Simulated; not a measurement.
# C2H7GeNO: a spread of methods and bases

How do the results and run time of C2H7GeNO respond when the settings are drawn wide?

Computed with an electronic-structure code, Gaussian basis. Level: the settings change from run to run.

## 1. The molecule

The geometry comes from an earlier relaxation with PBE0-D4 in a triple-zeta def2 set; it is a stationary point, not always the lowest conformer.

12 atoms, charge 0, spin multiplicity 1.

Atoms are counted from 1 here; the program's logs count them from 0.

Bond lengths: C1–O2 1.425 Å, C1–H6 1.088 Å, C1–H7 1.091 Å, C1–H8 1.091 Å, O2–C3 1.340 Å, C3–N4 1.264 Å, C3–Ge5 1.977 Å, N4–H9 1.014 Å, Ge5–H10 1.534 Å, Ge5–H11 1.534 Å, Ge5–H12 1.537 Å. Angles: O2–C1–H6 105.7°, O2–C1–H7 110.6°, O2–C1–H8 110.6°, H6–C1–H7 110.8°, H6–C1–H8 110.8°, H7–C1–H8 108.5°, C1–O2–C3 116.1°, O2–C3–N4 121.4°, O2–C3–Ge5 110.6°, N4–C3–Ge5 128.0°, C3–N4–H9 111.4°, C3–Ge5–H10 109.9°, C3–Ge5–H11 109.9°, C3–Ge5–H12 106.8°, H10–Ge5–H11 109.7°, H10–Ge5–H12 110.2°, H11–Ge5–H12 110.2°.

## 2. PBE0-DH/ANO-RCC-VTZP

Options: atoms shaken by 0.08 Å.

The input, in.yaml:

```yaml
crystal:
  periodic: [false, false, false]
  atoms:
    - {symbol: C, position_ang: [-1.709220, 0.617004, -0.975049]}
    - {symbol: O, position_ang: [-0.445806, 0.253465, -0.816383]}
    - {symbol: C, position_ang: [-0.003402, 0.021985, 0.442836]}
    - {symbol: N, position_ang: [-0.624796, 0.136318, 1.269728]}
    - {symbol: Ge, position_ang: [1.853878, -0.688290, 0.326704]}
    - {symbol: H, position_ang: [-1.909432, 0.838838, -2.012357]}
    - {symbol: H, position_ang: [-2.371114, -0.130329, -0.663187]}
    - {symbol: H, position_ang: [-1.764609, 1.620410, -0.408537]}
    - {symbol: H, position_ang: [-0.204302, -0.198651, 2.205054]}
    - {symbol: H, position_ang: [2.832905, 0.449103, -0.290027]}
    - {symbol: H, position_ang: [1.899035, -1.847014, -0.643887]}
    - {symbol: H, position_ang: [2.275386, -0.854038, 1.845949]}
basis:
  gaussian: {orbitals: ANO-RCC-VTZP}
hamiltonian: {xc: {name: PBE0-DH}}
output: {forces: true}
```

The run is started by

```bash
$ dft run in.yaml --threads 4 --pin off --events-out ev --progress --plain --max-ram 10444MiB
```

Output (excerpt; [...] marks lines left out):

```text
Functional definition: PBE0-DH
  name "PBE0-DH"
  cite "Brémond & Adamo, J. Chem. Phys. 135, 024106 (2011) doi:10.1063/1.3604569"
  cite "Perdew, Burke & Ernzerhof, Phys. Rev. Lett. 77, 3865 (1996) doi:10.1103/PhysRevLett.77.3865"
[...]
1539 factors; integrals over basis functions are off by at most 1.0e-3 eV
[...]
mean field -62817.05518557 eV, -2308.4841991406 hartree, gradient 2.7e-6 eV, S^2 0.000000; 0 other end points of the search recorded, 0 dependent functions left out
13 core orbitals not correlated: weight in the atoms' cores, before any rotation towards them, 1.000 or more for the frozen orbitals, at most 0.000 for the correlated occupied ones
reference -62817.05522922 eV, -2308.4842007447 hartree; 20, 20 occupied and 228, 228 virtual orbitals, 1539 factors
second order -41.94282689 eV of doubles, -0.00000000 eV of singles
[...]
Total energy: -62822.29808259 eV, -2308.6768720520 hartree
Relativity: scalar
Atom 0 at    -1.709220     0.617004    -0.975049 Å, force    -1.418674     4.064965     0.357070 eV/Å
Atom 1 at    -0.445806     0.253465    -0.816383 Å, force     3.957016    -1.322017    -1.748843 eV/Å
Atom 2 at    -0.003402     0.021985     0.442836 Å, force    17.770434    -3.788038   -23.985919 eV/Å
Atom 3 at    -0.624796     0.136318     1.269728 Å, force   -16.680371     2.071011    27.586284 eV/Å
Atom 4 at     1.853878    -0.688290     0.326704 Å, force     0.975348     1.692417    -0.033170 eV/Å
Atom 5 at    -1.909432     0.838838    -2.012357 Å, force     0.193799    -0.057972    -0.325138 eV/Å
Atom 6 at    -2.371114    -0.130329    -0.663187 Å, force    -1.347423    -0.776001     0.887266 eV/Å
Atom 7 at    -1.764609     1.620410    -0.408537 Å, force    -1.162354    -1.531433    -0.677906 eV/Å
Atom 8 at    -0.204302    -0.198651     2.205054 Å, force    -1.321353     1.202797    -1.941434 eV/Å
Atom 9 at     2.832905     0.449103    -0.290027 Å, force    -0.844388    -0.993412     0.564369 eV/Å
Atom 10 at     1.899035    -1.847014    -0.643887 Å, force     0.099930    -0.277949     0.298239 eV/Å
Atom 11 at     2.275386    -0.854038     1.845949 Å, force    -0.221963    -0.284368    -0.980818 eV/Å
Dipole moment:     0.064250    -0.164470     0.150796 e Å
```

Wall time 35 s (4 threads of AMD EPYC 7B13, shared host); peak memory 1.2 GiB.

Largest force 32.304 eV/Å, dipole 1.12 D.

## 3. B3LYP/6-31G

Options: D3(BJ) dispersion.

The input, in.yaml:

```yaml
crystal:
  periodic: [false, false, false]
  atoms:
    - {symbol: C, position_ang: [-1.701191, 0.683084, -1.032029]}
    - {symbol: O, position_ang: [-0.355198, 0.233550, -0.904851]}
    - {symbol: C, position_ang: [0.053076, -0.064554, 0.336260]}
    - {symbol: N, position_ang: [-0.720020, 0.050275, 1.329782]}
    - {symbol: Ge, position_ang: [1.935488, -0.667380, 0.323339]}
    - {symbol: H, position_ang: [-1.849044, 0.872679, -2.093170]}
    - {symbol: H, position_ang: [-2.395286, -0.079372, -0.674574]}
    - {symbol: H, position_ang: [-1.857852, 1.593204, -0.450629]}
    - {symbol: H, position_ang: [-0.255588, -0.214988, 2.191731]}
    - {symbol: H, position_ang: [2.837516, 0.448543, -0.219597]}
    - {symbol: H, position_ang: [2.077119, -1.919997, -0.551027]}
    - {symbol: H, position_ang: [2.307782, -0.990345, 1.778764]}
basis:
  gaussian: {orbitals: 6-31G}
hamiltonian: {xc: {name: B3LYP}, dispersion: d3bj}
```

The command is unchanged.

Output (excerpt; [...] marks lines left out):

```text
Functional definition: B3LYP
  name "B3LYP"
  cite "Stephens, Devlin, Chabalowski & Frisch, J. Phys. Chem. 98, 11623 (1994) doi:10.1021/j100096a001"
  cite "Becke, Phys. Rev. A 38, 3098 (1988) doi:10.1103/PhysRevA.38.3098"
  cite "Lee, Yang & Parr, Phys. Rev. B 37, 785 (1988) doi:10.1103/PhysRevB.37.785"
  cite "Vosko, Wilk & Nusair, Can. J. Phys. 58, 1200 (1980) doi:10.1139/p80-159"
[...]
935 factors; integrals over basis functions are off by at most 4.4e-4 eV
[...]
mean field -62232.10932151 eV, -2286.9878351269 hartree, gradient 1.2e-5 eV, S^2 0.000000; 0 other end points of the search recorded, 0 dependent functions left out
reference -62232.10957091 eV, -2286.9878442919 hartree; 33, 33 occupied and 46, 46 virtual orbitals, 935 factors
Total energy: -62232.52512570 eV, -2287.0031156488 hartree
```

Run time: 1.1 s. Hardware: 4 threads of AMD EPYC 7B13, shared host.

## 4. RPBE/STO-3G

Set apart from the defaults: atoms shaken by 0.15 Å, density fitting with def2-universal-jkfit.

The input, in.yaml:

```yaml
crystal:
  periodic: [false, false, false]
  atoms:
    - {symbol: C, position_ang: [-1.466663, 0.433857, -1.000705]}
    - {symbol: O, position_ang: [-0.311977, 0.075954, -1.020844]}
    - {symbol: C, position_ang: [0.222286, -0.023020, 0.693114]}
    - {symbol: N, position_ang: [-0.617048, 0.024963, 1.245015]}
    - {symbol: Ge, position_ang: [1.984833, -0.745602, 0.269330]}
    - {symbol: H, position_ang: [-1.591005, 0.660453, -2.156424]}
    - {symbol: H, position_ang: [-2.271981, -0.162644, -0.600901]}
    - {symbol: H, position_ang: [-1.856108, 1.750435, -0.716615]}
    - {symbol: H, position_ang: [-0.485603, -0.231352, 1.868698]}
    - {symbol: H, position_ang: [2.840163, 0.243654, -0.064303]}
    - {symbol: H, position_ang: [2.037153, -1.770337, -0.550219]}
    - {symbol: H, position_ang: [1.990446, -0.902359, 1.676435]}
basis:
  gaussian: {orbitals: STO-3G, fitting: {mean_field: def2-universal-jkfit}}
hamiltonian: {xc: {name: RPBE}}
output: {forces: true}
```

Launched as before.

Output (excerpt; [...] marks lines left out):

```text
Functional definition: RPBE
  name "RPBE"
  cite "Hammer, Hansen & Nørskov, Phys. Rev. B 59, 7413 (1999) doi:10.1103/PhysRevB.59.7413"
  cite "Perdew, Burke & Ernzerhof, Phys. Rev. Lett. 77, 3865 (1996) doi:10.1103/PhysRevLett.77.3865"
[...]
696 factors; integrals over basis functions are off by at most 1.6e-2 eV
[...]
mean field -61496.95407553 eV, -2259.9713781431 hartree, gradient 5.8e-5 eV, S^2 0.000000; 0 other end points of the search recorded, 0 dependent functions left out
[...]
reference -61496.95409936 eV, -2259.9713790187 hartree; 33, 33 occupied and 12, 12 virtual orbitals, 696 factors
Total energy: -61496.95409936 eV, -2259.9713790187 hartree
Atom 0 at    -1.466663     0.433857    -1.000705 Å, force   -13.387744     9.848682    -4.630920 eV/Å
Atom 1 at    -0.311977     0.075954    -1.020844 Å, force    16.136617    -3.651053     4.108836 eV/Å
Atom 2 at     0.222286    -0.023020     0.693114 Å, force    42.396677    -2.389215   -39.773428 eV/Å
Atom 3 at    -0.617048     0.024963     1.245015 Å, force   -49.992551    21.915888   -19.062197 eV/Å
Atom 4 at     1.984833    -0.745602     0.269330 Å, force    -1.739416     1.336007     3.343519 eV/Å
Atom 5 at    -1.591005     0.660453    -2.156424 Å, force    -1.621852    -0.854638     0.990798 eV/Å
Atom 6 at    -2.271981    -0.162644    -0.600901 Å, force    -1.558255    -1.132524     0.852213 eV/Å
Atom 7 at    -1.856108     1.750435    -0.716615 Å, force     1.385987    -3.432037     0.237856 eV/Å
Atom 8 at    -0.485603    -0.231352     1.868698 Å, force     6.618517   -20.437674    54.993552 eV/Å
Atom 9 at     2.840163     0.243654    -0.064303 Å, force     0.644424     1.101689    -0.350670 eV/Å
Atom 10 at     2.037153    -1.770337    -0.550219 Å, force    -0.321506    -1.396536    -0.936239 eV/Å
Atom 11 at     1.990446    -0.902359     1.676435 Å, force     1.439103    -0.908588     0.226682 eV/Å
Dipole moment:     0.627039    -0.356740     0.400957 e Å
```

Run time: 0.55 s. Hardware: 4 threads of AMD EPYC 7B13, shared host.

Largest force 59.041 eV/Å, dipole 3.96 D.

## 5. PBEsol/cc-pVTZ

Options: charge -1, multiplicity 2, D4 dispersion.

The input, in.yaml:

```yaml
crystal:
  periodic: [false, false, false]
  atoms:
    - {symbol: C, position_ang: [-1.701191, 0.683084, -1.032029]}
    - {symbol: O, position_ang: [-0.355198, 0.233550, -0.904851]}
    - {symbol: C, position_ang: [0.053076, -0.064554, 0.336260]}
    - {symbol: N, position_ang: [-0.720020, 0.050275, 1.329782]}
    - {symbol: Ge, position_ang: [1.935488, -0.667380, 0.323339]}
    - {symbol: H, position_ang: [-1.849044, 0.872679, -2.093170]}
    - {symbol: H, position_ang: [-2.395286, -0.079372, -0.674574]}
    - {symbol: H, position_ang: [-1.857852, 1.593204, -0.450629]}
    - {symbol: H, position_ang: [-0.255588, -0.214988, 2.191731]}
    - {symbol: H, position_ang: [2.837516, 0.448543, -0.219597]}
    - {symbol: H, position_ang: [2.077119, -1.919997, -0.551027]}
    - {symbol: H, position_ang: [2.307782, -0.990345, 1.778764]}
basis:
  gaussian: {orbitals: cc-pVTZ}
total_charge: -1
magnetization: {spin_polarized: true, initial_magnetization: 1}
hamiltonian: {xc: {name: PBEsol}, dispersion: d4}
output: {forces: true}
```

The command is unchanged.

Output (excerpt; [...] marks lines left out):

```text
Functional definition: PBEsol
  name "PBEsol"
  cite "Perdew et al., Phys. Rev. Lett. 100, 136406 (2008) doi:10.1103/PhysRevLett.100.136406"
  cite "Perdew, Burke & Ernzerhof, Phys. Rev. Lett. 77, 3865 (1996) doi:10.1103/PhysRevLett.77.3865"
  parent pbesol
[...]
1447 factors; their error is unknown
[...]
mean field -62165.75462265 eV, -2284.5493449206 hartree, gradient 5.8e-6 eV, S^2 0.751464; 8 other end points of the search recorded, 0 dependent functions left out
[...]
reference -62165.75467315 eV, -2284.5493467763 hartree; 34, 33 occupied and 227, 228 virtual orbitals, 1447 factors
Total energy: -62165.84870249 eV, -2284.5528022907 hartree
Atom 0 at    -1.701191     0.683084    -1.032029 Å, force     0.760117    -0.313558     0.205014 eV/Å
Atom 1 at    -0.355198     0.233550    -0.904851 Å, force    -0.799110     0.086737    -1.739419 eV/Å
Atom 2 at     0.053076    -0.064554     0.336260 Å, force     2.667164    -0.963736    -0.327612 eV/Å
Atom 3 at    -0.720020     0.050275     1.329782 Å, force    -2.443602     0.618364     1.535191 eV/Å
Atom 4 at     1.935488    -0.667380     0.323339 Å, force    -0.479536     1.227198     0.622221 eV/Å
Atom 5 at    -1.849044     0.872679    -2.093170 Å, force    -0.087492     0.102085    -0.541517 eV/Å
Atom 6 at    -2.395286    -0.079372    -0.674574 Å, force    -0.320168    -0.204264     0.174140 eV/Å
Atom 7 at    -1.857852     1.593204    -0.450629 Å, force    -0.171518     0.499098     0.315643 eV/Å
Atom 8 at    -0.255588    -0.214988     2.191731 Å, force     0.379658    -0.294237     0.509115 eV/Å
Atom 9 at     2.837516     0.448543    -0.219597 Å, force     0.522765    -0.045719    -0.114149 eV/Å
Atom 10 at     2.077119    -1.919997    -0.551027 Å, force    -0.038618    -0.836877    -1.057005 eV/Å
Atom 11 at     2.307782    -0.990345     1.778764 Å, force     0.010339     0.124909     0.418377 eV/Å
Dipole moment:    -0.125301    -0.059085    -0.272213 e Å
```

Wall time 18 s (4 threads of AMD EPYC 7B13, shared host); peak memory 0.97 GiB.

Largest force 2.951 eV/Å, ⟨S²⟩ 0.751.

[end of part 1 of 2]
